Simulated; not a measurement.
# GdRu2Si2 (I4/mmm): equation of state

Aim: the bulk modulus of GdRu2Si2 (I4/mmm) from energies at several volumes around the relaxed one, with shape and atoms relaxed at each.

Method: DFT PBE+U (U_eff = 6 eV on Gd 4f), scalar-relativistic, plane waves, PAW.

These runs use a low cutoff (300 eV) and a coarse mesh on purpose, to show what cheap settings give: their numbers aren't properties of the material.

### Step 1. The system as given

It takes space group Fmmm (No. 69, orthorhombic). The conventional cell has a = 5.906 Å, b = 5.915 Å, c = 9.718 Å, α = 90.00°, β = 90.00°, γ = 90.00°. Around Gd (site symmetry mmm) lie 8 Ru at 3.20 Å and 10 Si at 3.22 to 3.57 Å. Around Si (site symmetry mm2) lie 4 Ru at 2.38 Å and 1 Si at 2.57 Å and 4 Gd at 3.22 Å. Around Ru (site symmetry 222) lie 4 Si at 2.38 Å.

Coordinates:

```xyz
10
Lattice="-2.0912 2.0912 -4.8588 -2.0912 2.0912 4.8588 4.1758 4.1758 0.0000" Properties=species:S:1:pos:R:3 pbc="T T T"
Gd    0.0000    0.0000    0.0000
Si    0.0000    0.0000    3.5749
Si    0.0000    0.0000    6.1427
Ru    2.0896   -0.0016    2.4294
Ru   -0.0016    2.0896    2.4294
Gd   -0.0033    4.1791    0.0000
Si   -0.0033    4.1791    3.5749
Si   -0.0033    4.1791    6.1427
Ru    2.0863    4.1775    2.4294
Ru   -0.0049    6.2687    2.4294
```

An earlier run at PBE+U (U_eff = 6 eV on Gd 4f) left this cell at 16.972 Å³/atom and 0.00 GPa (4×4×4 mesh). The large moments point both ways and cancel.

Volume factors to run: 0.980, 1.020, 0.960, 1.040.

### Step 2. Volume × 0.980

input.yaml reads:

```yaml
crystal:
  lattice:
    - [-2.0771810525, 2.0771810525, -4.8261780972]
    - [-2.0771810525, 2.0771810525, 4.8261780972]
    - [4.1478193988, 4.1478193988, 0.0]
  atoms:
    - { symbol: Gd, position: [0.0, 0.0, 0.0], spin: 7.8 }
    - { symbol: Si, position: [-0.3678794077, 0.3678794077, 0.0] }
    - { symbol: Si, position: [-0.6321205923, 0.6321205923, 0.0] }
    - { symbol: Ru, position: [-0.5, 0.0, 0.2500000042] }
    - { symbol: Ru, position: [0.0, 0.5, 0.2500000042] }
    - { symbol: Gd, position: [0.5, 0.5, 0.5], spin: -7.8 }
    - { symbol: Si, position: [0.1321205906, 0.8678794094, 0.5] }
    - { symbol: Si, position: [-0.1321205906, 1.1321205906, 0.5] }
    - { symbol: Ru, position: [0.0, 0.5, 0.7499999958] }
    - { symbol: Ru, position: [0.5, 1.0, 0.7499999958] }
basis:
  ecutwfc: 300
  ecutrho_ratio: 4
kpoints:
  mp_grid: { grid: [4, 4, 4] }
hamiltonian:
  xc: pbe
  hubbard:
    sites:
      - { species: Gd, l: f, u_eff: 6.0, starting_ns: start.occupation_matrices }
    ns_hold: { iters: 6 }
scf:
  occupations: { method: gaussian, width: 0.05 }
  lower_state_search: "off"
output:
  forces: true
  stress: true
  eigenvalues: true
  populations: true
magnetization:
  spin_polarized: true
relax:
  f_tol: 0.01
  max_steps: 40
  cell: { stress_tol: 0.1, fix: [volume] }
```

The open shells start from the occupation matrices of the run at the neighbouring geometry (file start.occupation_matrices).

The run is started by

```
dft run input.yaml --threads 2 --pin off --max-ram 5120MiB --backend cpu --events-out ev --progress --plain --runs-dir out
```

Log:

```text
Warning: basis.ecutwfc = 300 eV is below the records' recommended 420 eV, and the density's cutoff is lower with it unless basis.ecutrho_ratio is high enough to keep the records' density cutoff: compare with a run at a higher cutoff
Warning: basis.ecutrho_ratio = 4 (ecutrho = 1200 eV) is below the records' recommended 1680 eV
Warning: RAYON_NUM_THREADS=2 ignored (pool sized by the plan → 2); use --threads N
Gd: projections on atomic orbitals take those of the free atom [Kr 4d10] 4f7 5s2 5p6 5d1 6s2, of charge +0.00 (hamiltonian.pseudopotentials.projection_atoms); the dataset's partial waves leave at most 2.5e-4 of an orbital's norm unspanned inside its sphere
Si: projections on atomic orbitals take those of the free atom [Ne] 3s2 3p2, of charge +0.00 (hamiltonian.pseudopotentials.projection_atoms); the dataset's partial waves leave at most 6.1e-8 of an orbital's norm unspanned inside its sphere
Ru: projections on atomic orbitals take those of the free atom [Ar 3d10] 4s2 4p6 4d7 5s1, of charge +0.00 (hamiltonian.pseudopotentials.projection_atoms); the dataset's partial waves leave at most 8.1e-6 of an orbital's norm unspanned inside its sphere
hamiltonian.hubbard.sites[].starting_ns: atoms 0, 5 take their starting occupation matrices from start.occupation_matrices, whose run converged (SHA-256 )
Engine: dft, x86_64-unknown-linux-gnu
Pseudopotentials: kind: paw
Pseudopotential: Gd, paw, valence charge 18, recommended cutoff 420 eV (normal), Gd.paw
Pseudopotential: Si, paw, valence charge 4, recommended cutoff 420 eV (normal), Si.paw
Pseudopotential: Ru, paw, valence charge 16, recommended cutoff 420 eV (normal), Ru.paw
Functional definition: PBE
  parameter kappa = 0.804
  parameter beta = 0.06672455060314922
  exchange = pbe_x(kappa = kappa, mu = beta*pi^2/3)
  correlation = pbe_c(beta = beta)
Crystal: 10 atoms, lattice volume = 166.325 Å³
Basis set: ecut = 300 eV, 1973 PW (Γ), exchange–correlation on 64×64×72 points (8 copies of the dense FFT grid, shifted against one another)
Bands: 79, of which v1, the nominal top of the filled ones, is band 58 counted from 1 (57 counted from 0)
Symmetry: 8 space group operations
Space group: Cmmm (ITA 65), of the structure as read, at distance tolerance 5.5e-5 Å
Magnetic group: BNS 65.490 (UNI 588), of the structure as read, at distance tolerance 5.5e-5 Å
k-points: 21 of 64
Non-local potential: Gd, projectors of the file, l = 0: 3, l = 1: 2, l = 2: 2, l = 3: 3
Non-local potential: Si, projectors of the file, l = 0: 2, l = 1: 2, l = 2: 2
Non-local potential: Ru, projectors of the file, l = 0: 3, l = 1: 2, l = 2: 2, l = 3: 1
PAW form: soft (Blöchl's): semilocal exchange-correlation on the pseudo side does not see the compensation charge
PAW one-centre angular grid: Gd, 590 points (default); XC on 64 Gauss nodes
PAW one-centre angular grid: Si, 110 points (default); XC on 64 Gauss nodes
PAW one-centre angular grid: Ru, 590 points (default); XC on 64 Gauss nodes
Initial density: superposition of atomic densities (chi_scale 0.1, normalization cell, long waves kept (reshape's long-wave potential 0.00 eV rms))
Starting moments: Σ|m| = 15.6 μB on 2 of 10 sites
Starting magnetic order: antiferromagnet; a translation exchanges its spin sublattices: spin-degenerate at every k-point
Initial wavefunctions: pseudopotential atomic-orbital guess
Functional: x = pbe(κ = 0.804, μ = 0.2195149727645171), c = pbe(β = 0.06672455060314922)
WARN: the translation (0.5, 0.5, 0.5) carries every atom to within crystal.symmetry.tolerance of an atom of its element with the starting moment reversed, but both spin channels are solved: site 3 translated lies 8.40e-9 (fractional; 4.93e-8 Å) from site 8 (counted from 0 in this solve's list of atoms, which can differ from the deck's where the deck declares a space group, asks for a supercell or sets defects), and one channel is solved only where every such distance is under 5.68e-14 (fractional). A two-channel solve makes about twice the Hamiltonian applications of a one-channel solve. Where the deck types every atom, coordinates typed digit for digit as the partner's plus the translation, between 0 and 1 (0.2553 and 0.7553), lie under that distance; relaxed ones, or ones converted from Cartesian, may not. crystal.symmetry.spin_inversion_symmetry: false solves both channels without this notice (see the input reference for what else it changes)
SCF iter   1: F=—  HF=-44732.722714 eV  |F-HF|=—  |Δ(HF+E_count)|=         —  Δρ=1.70e-1 (↑1.70e-1 ↓1.70e-1)  dr2=5.54e1  dr2_m=3.55e1  M=-0.000 μB ∫|m|=15.727 μB  β_m=1.00  ethr=3.10e-3  ⟨swp⟩=5.6  Hψ=11943  notcnv=0  defer=58
preconditioner: auto → Kerker (q_TF=auto, 2.569 Å⁻¹)  [metal: Δε(μ)=0.027 eV  Ē_g=9.600 eV  σ=0.050 eV  W_gap=0.29  n_scr=56 (ndim 8)  ℏωp=25.8 eV  f_vac=0.000  D(μ)=4.62/eV (n_scr^D=28)]
spin=Collinear: Kerker preconditioning applied to the charge; magnetization (m = ρ↑ − ρ↓) channel mixes plain (no charge-response kernel on spin).
SCF iter   2: F=—  HF=-44718.793309 eV  |F-HF|=—  |Δ(HF+E_count)|=    1.39e1  Δρ=3.15e-2 (↑3.15e-2 ↓3.15e-2)  dr2=5.88e0  dr2_m=2.23e-1  M=-0.000 μB ∫|m|=14.854 μB  β_m=0.30  ethr=3.10e-3  ⟨swp⟩=3.0  Hψ=6521  notcnv=0  defer=640
SCF iter   3: F=—  HF=-44724.219928 eV  |F-HF|=—  |Δ(HF+E_count)|=    5.43e0  Δρ=1.38e-2 (↑1.38e-2 ↓1.38e-2)  dr2=6.56e-1  dr2_m=1.19e-1  M=0.000 μB ∫|m|=14.697 μB  β_m=0.30  ethr=3.10e-3  ⟨swp⟩=2.4  Hψ=5332  notcnv=0  defer=668
SCF iter   4: F=—  HF=-44727.184244 eV  |F-HF|=—  |Δ(HF+E_count)|=    2.96e0  Δρ=7.56e-3 (↑7.56e-3 ↓7.56e-3)  dr2=1.13e-1  dr2_m=6.03e-2  M=0.000 μB ∫|m|=14.670 μB  β_m=0.30  ethr=5.65e-4  ⟨swp⟩=2.2  Hψ=5604  notcnv=0  defer=660
SCF iter   5: F=—  HF=-44728.474048 eV  |F-HF|=—  |Δ(HF+E_count)|=    1.29e0  Δρ=5.24e-3 (↑5.24e-3 ↓5.24e-3)  dr2=9.97e-3  dr2_m=3.70e-2  M=0.000 μB ∫|m|=14.638 μB  β_m=0.30  ethr=9.76e-5  ⟨swp⟩=2.1  Hψ=5888  notcnv=0  defer=654
SCF iter   6: F=—  HF=-44729.082668 eV  |F-HF|=—  |Δ(HF+E_count)|=   6.09e-1  Δρ=3.24e-3 (↑3.24e-3 ↓3.24e-3)  dr2=2.10e-3  dr2_m=1.54e-2  M=0.000 μB ∫|m|=14.609 μB  β_m=0.30  ethr=8.59e-6  ⟨swp⟩=2.1  Hψ=5306  notcnv=0  defer=654
Mixer restart at iter 6: flushing history
spin-set hold released at iteration 6 (site moments contracting): the magnetisation degrees of freedom join the quasi-Newton model from the next iteration; the mixer history was flushed
SCF iter   7: F=—  HF=-44729.379156 eV  |F-HF|=—  |Δ(HF+E_count)|=   2.96e-1  Δρ=2.20e-3 (↑2.20e-3 ↓2.20e-3)  dr2=1.47e-3  dr2_m=6.92e-3  M=0.000 μB ∫|m|=14.586 μB  β_m=0.30  ethr=1.81e-6  ⟨swp⟩=2.2  Hψ=5509  notcnv=0  defer=649
Mixer restart at iter 7: flushing history
SCF iter   8: F=—  HF=-44729.672681 eV  |F-HF|=—  |Δ(HF+E_count)|=         —  Δρ=6.68e-4 (↑6.68e-4 ↓6.68e-4)  dr2=5.21e-4  dr2_m=5.94e-4  M=0.000 μB ∫|m|=14.526 μB  β_m=0.30  ethr=1.27e-6  ⟨swp⟩=2.6  Hψ=5340  notcnv=0  defer=649
SCF iter   9: F=—  HF=-44729.672665 eV  |F-HF|=—  |Δ(HF+E_count)|=   1.52e-5  Δρ=4.99e-4 (↑4.99e-4 ↓4.99e-4)  dr2=2.52e-4  dr2_m=3.49e-4  M=0.000 μB ∫|m|=14.522 μB  β_m=0.58  ethr=4.49e-7  ⟨swp⟩=2.0  Hψ=4237  notcnv=0  defer=649
SCF iter  10: F=—  HF=-44729.672809 eV  |F-HF|=—  |Δ(HF+E_count)|=   1.44e-4  Δρ=1.01e-4 (↑1.01e-4 ↓1.01e-4)  dr2=4.56e-5  dr2_m=1.11e-5  M=0.000 μB ∫|m|=14.512 μB  β_m=0.62  ethr=2.17e-7  ⟨swp⟩=2.0  Hψ=4953  notcnv=0  defer=649
SCF iter  11: F=—  HF=-44729.672814 eV  |F-HF|=—  |Δ(HF+E_count)|=   5.15e-6  Δρ=3.00e-5 (↑3.00e-5 ↓3.00e-5)  dr2=7.70e-6  dr2_m=3.45e-7  M=0.000 μB ∫|m|=14.508 μB  β_m=0.81  ethr=3.93e-8  ⟨swp⟩=2.0  Hψ=5411  notcnv=0  defer=649
SCF iter  12: F=—  HF=-44729.672814 eV  |F-HF|=—  |Δ(HF+E_count)|=   1.00e-7  Δρ=1.17e-5 (↑1.17e-5 ↓1.17e-5)  dr2=1.93e-6  dr2_m=2.31e-9  M=0.000 μB ∫|m|=14.507 μB  β_m=0.70  ethr=6.64e-9  ⟨swp⟩=2.0  Hψ=5005  notcnv=0  defer=649
SCF iter  13: F=-44729.672814 eV  HF=-44729.672814 eV  |F-HF|=4.12e-8  |Δ(HF+E_count)|=   2.33e-7  Δρ=3.74e-6 (↑3.74e-6 ↓3.74e-6)  dr2=9.01e-8  dr2_m=2.75e-9  M=0.000 μB ∫|m|=14.507 μB  ethr=8.62e-11  ⟨swp⟩=11.5  Hψ=18502  notcnv=0
SCF 1 converged in 13 iterations: F = -44729.672814 eV  dr2 = 9.01e-8
relax step   1: F+E_penalty+E_count = -44729.67281359 eV  Δ(F+E_penalty+E_count) = +0.000e0 eV  max|allowed force component| = 1.829e-1 eV/Å  Δτ_max = 0.0000 Å  P = +3.397 GPa  Ω = 166.325 Å³  fix = [volume]  reactions: volume +3.397 GPa  (13 SCF iters, dr2 threshold 1.00e-7 eV, accepted)
[... 16 lines left out ...]
relax step   2: F+E_penalty+E_count = -44729.67683337 eV  Δ(F+E_penalty+E_count) = -4.020e-3 eV  max|allowed force component| = 6.812e-2 eV/Å  Δτ_max = 0.0067 Å  P = +3.093 GPa  Ω = 166.325 Å³  fix = [volume]  reactions: volume +3.093 GPa  (7 SCF iters, dr2 threshold 1.00e-6 eV, accepted)
[... 12 lines left out ...]
relax step   3: F+E_penalty+E_count = -44729.67759456 eV  Δ(F+E_penalty+E_count) = -7.612e-4 eV  max|allowed force component| = 2.924e-2 eV/Å  Δτ_max = 0.0084 Å  P = +2.879 GPa  Ω = 166.325 Å³  energy of the carried Pulay correction = +1.203e-14 eV  fix = [volume]  reactions: volume +2.879 GPa  (7 SCF iters, dr2 threshold 2.90e-7 eV, accepted)
[... 12 lines left out ...]
relax step   4: F+E_penalty+E_count = -44729.67787924 eV  Δ(F+E_penalty+E_count) = -2.847e-4 eV  max|allowed force component| = 1.118e-3 eV/Å  Δτ_max = 0.0027 Å  P = +2.940 GPa  Ω = 166.325 Å³  energy of the carried Pulay correction = -2.005e-15 eV  fix = [volume]  reactions: volume +2.940 GPa  (7 SCF iters, dr2 threshold 7.09e-8 eV, accepted)
[... 17 lines left out ...]
relax step   5: F+E_penalty+E_count = -44729.68398097 eV  Δ(F+E_penalty+E_count) = -6.102e-3 eV  max|allowed force component| = 9.538e-4 eV/Å  Δτ_max = 0.0000 Å  P = +2.935 GPa  Ω = 166.325 Å³  fix = [volume]  reactions: volume +2.935 GPa  stress off target by 7.53e-2 GPa on what of the cell is left free  SCF on the basis re-selected at this cell (its energy is not comparable with the rows above)  (10 SCF iters)
basis re-selected at this cell: Δ(F+E_penalty+E_count) = -6.102e-3 eV, ΔP = -0.004 GPa vs the last step (what re-selecting the basis moved, of the pressure what is left beyond the Pulay correction that the steps carried, after the strain that the cell walked since its last selection, with what the two solves' SCF thresholds leave and, on support functions, any second-order correction that the steps lacked; it is no measure of the basis error at this ecutwfc). This SCF's stress stands 7.53e-2 GPa from its target on what of the cell is left free (relax.cell.stress_tol is 1.00e-1 GPa) and its largest allowed force component is 9.54e-4 eV/Å (relax.f_tol is 1.00e-2 eV/Å): within both
SCF converged after 10 iterations
Magnetization: 0.0000 μB (58.0000 up, 58.0000 down)
Absolute magnetization: 14.5088 μB (∫|ρ↑−ρ↓|, with the PAW one-centre terms)
Spin contamination: 7.0888 ħ² per cell (⟨S²⟩ above its minimum at these occupations)
Per-site moments (μB) at R_I (Å): [(7.084133530804552, 1.3124609508106688), (-0.0017312342042337943, 0.9790001082773891), (-0.0017312342042338227, 0.9790001082773891), (-2.6550306331913494e-10, 0.9790001070934456), (-2.6550262116920703e-10, 0.9790001070934455), (-7.08413352814694, 1.3124609508345872), (0.0017312342835541714, 0.9790001070934455), (0.0017312342835540413, 0.9790001070934456), (-2.655022941529736e-10, 0.9790001070934461), (-2.6550255052358873e-10, 0.9790001070934462)]
Free energy (F): -44729.683981 eV
Harris-Foulkes:  -44729.683981 eV  (|F-HF|=1.46e-11)
Internal energy: -44729.674302 eV  (E = F + TS)
E sigma→0 (E₀):  -44729.679141 eV
Entropy (-TS):   -0.009679 eV (-0.968 meV/atom)
Fermi energy:    15.692435 eV
--- Per-component energies (eV) ---
  E_band       = -480.782485
  E_kinetic    = 3058.984881
  E_local      = -11400.946619  (includes V_loc(G=0)·N_el)
  E_nonlocal   = 2049.966911
  E_hartree    = 4320.091570
  E_xc         = -1463.747595
  E_vxc        = -1668.431365  (∫ρ·V_xc dr)
  E_hubbard    = 0.185033  (on-site DFT+U / exact-exchange correction)
  E_vhub       = -41.768114  (the Hubbard potential's part of the band-sum identity)
  E_paw        = -28797.415210  (= ΣΔE_a)
  E_vpaw       = -1118.766938  (= ΣTr[D̂ρ^β])
  E_aug_tail   = -0.004404  (compensation charges beyond the density's cutoff)
  E_ewald      = -12496.788870
  E_smearing   = -0.009679  (= −TS)
  E_closure    = 0.000000  (closes the sum)
  Σ components = -44729.683981   (vs F -44729.683981, Δ=0.00e0)
--- Specified on-site occupations, and those of the state reported ---
  electrons in the specified blocks: 14.0449 specified, 14.0461 found
  site 0 (l=f) ↓: largest change of an orbital's occupation 0.0002; electrons 0.0262 specified, 0.0270 found; spectral distance 0.0003
  site 5 (l=f) ↑: largest change of an orbital's occupation 0.0002; electrons 0.0262 specified, 0.0270 found; spectral distance 0.0003
  site 5 (l=f) ↓: largest change of an orbital's occupation 0.0001; electrons 6.9963 specified, 6.9960 found; spectral distance 0.0001
  site 0 (l=f) ↑: largest change of an orbital's occupation 0.0001; electrons 6.9963 specified, 6.9960 found; spectral distance 0.0001
--- Forces (eV/Å), atoms counted from 1 ---
  atom   1  Gd    -0.00000000     0.00000000     0.00000000
  atom   2  Si     0.00000000     0.00000000     0.00095376
  atom   3  Si     0.00000000    -0.00000000    -0.00095376
  atom   4  Ru    -0.00000002    -0.00000002     0.00000000
  atom   5  Ru    -0.00000002    -0.00000002    -0.00000000
  atom   6  Gd     0.00000000     0.00000000    -0.00000000
  atom   7  Si    -0.00000000     0.00000000     0.00095383
  atom   8  Si     0.00000000    -0.00000000    -0.00095383
  atom   9  Ru     0.00000002     0.00000002     0.00000000
  atom  10  Ru     0.00000002     0.00000002    -0.00000000
  max |Σ_I F_I| component: 5.42e-20 eV/Å
--- Stress (GPa, compression-positive) ---
        2.897816      -0.001005      -0.000000
       -0.001005       2.897816       0.000000
        0.000000       0.000000       3.010830
  P = ⅓ Tr σ = 2.9355 GPa (29.355 kbar)
--- Band table (eV; the first three rows and the last of 42) ---
  k-point 0 ↑: bands = ["-56.3511", "-56.3327", "-56.3325", "-56.3136", "-29.3104", "-26.5629", "-26.5580", "-26.5286", "-26.5264", "-26.3035", "-26.3029", "-26.2971", "-26.2845", "-26.2798", "-26.2792", "-26.2777", "-26.2534", "-26.1484", "-6.7061", "-6.6948", "-6.5803", "-4.4265", "-4.4169", "-4.3075", "5.4735", "6.9606", "7.7205", "7.7371", "7.7386", "7.7420", "7.7819", "7.7975", "7.8139", "8.5389", "9.1828", "10.1569", "10.6989", "10.8018", "11.9178", "11.9210", "12.0180", "12.7658", "12.9286", "13.3623", "13.3965", "13.4281", "13.7495", "13.8275", "13.9830", "14.1261", "14.1280", "14.9421", "15.1043", "15.1273", "15.1622", "15.2147", "15.2607", "15.4089", "15.4807", "15.5013", "15.8146", "17.2345", "17.6125", "17.7996", "18.5506", "18.5569", "18.9362", "18.9389", "19.0553", "19.0582", "19.0788", "19.0835", "19.5762", "19.5917", "19.6235", "20.2173", "20.4177", "20.6152", "20.8068"]
[... 3 lines left out ...]
Occupation matrices written to <dir>
--- Relaxed structure (4 steps of the walk, 4 accepted, 1 SCFs on fresh bases) ---
  F+E_penalty+E_count = -44729.68398097 eV   max|allowed force component| = 9.538e-4 eV/Å   (the final SCF, on the basis selected at the relaxed cell)
  cell:  # Å, volume = 166.3250 Å³
    - [-2.0781030058585235, 2.0781030058585235, -4.821222241356688]
    - [-2.0781030058585235, 2.0781030058585235, 4.821222241356688]
    - [4.150240969332943, 4.150240969332943, 5.0477281491521415e-33]
  atoms:
    - { symbol: Gd, position: [8.985920867388317e-21, -8.98610006759583e-21, -1.0968397925806171e-25] }
    - { symbol: Si, position: [-0.3691693553351863, 0.3691693553351863, -1.0968397878205962e-25] }
    - { symbol: Si, position: [-0.6308306446648136, 0.6308306446648136, -1.096839783189018e-25] }
    - { symbol: Ru, position: [-0.5, -2.7755575615628914e-17, 0.24999999998928912] }
    - { symbol: Ru, position: [2.7755575615628914e-17, 0.5, 0.24999999998928912] }
    - { symbol: Gd, position: [0.49999999999999994, 0.49999999999999994, 0.4999999999999999] }
    - { symbol: Si, position: [0.13083064529625488, 0.869169354703745, 0.4999999999999999] }
    - { symbol: Si, position: [-0.13083064529625477, 1.1308306452962547, 0.49999999999999983] }
    - { symbol: Ru, position: [1.3877787807814457e-16, 0.5000000000000001, 0.750000000010711] }
    - { symbol: Ru, position: [0.5, 1.0, 0.750000000010711] }
--- Löwdin populations: 10 sites ---
  site symbol       q [e]    m [muB]
     0     Gd     17.5831     7.1926
     1     Si      4.0381    -0.0101
     2     Si      4.0381    -0.0101
     3     Ru     16.0064    -0.0000
     4     Ru     16.0064    -0.0000
     5     Gd     17.5831    -7.1926
     6     Si      4.0381     0.0101
     7     Si      4.0381     0.0101
     8     Ru     16.0064    -0.0000
     9     Ru     16.0064    -0.0000
  spilling = 0.005653 (of n_electrons = 116.000000)
```

It took 74 s on 2 threads of Intel Xeon Platinum 8259CL at 2.50GHz (Skylake/Cascade Lake), shared host; peak memory 0.78 GiB.

Step by step:

| step | energy from step 1 (meV/atom) | largest force component (eV/Å) | pressure (GPa) | volume (Å³/atom) |
| --- | --- | --- | --- | --- |
| 1 | 0.0 | 0.183 | 3.40 | 16.632 |
| 2 | -0.4 | 0.068 | 3.09 | 16.632 |
| 3 | -0.5 | 0.029 | 2.88 | 16.632 |
| 4 | -0.5 | 0.001 | 2.94 | 16.632 |
| 5 | -1.1 | 0.001 | 2.94 | 16.632 |

Step 1 is the start. Step 5 repeats the geometry before it on a plane-wave basis chosen anew for the final cell, which shifts the energy by -0.6 meV/atom.

Read off: volume 16.632 Å³/atom, pressure 2.94 GPa, a metal on this mesh, moments in the atoms' spheres Gd 7.08, -7.08 μB.

(Continued in part 2 of 4.)
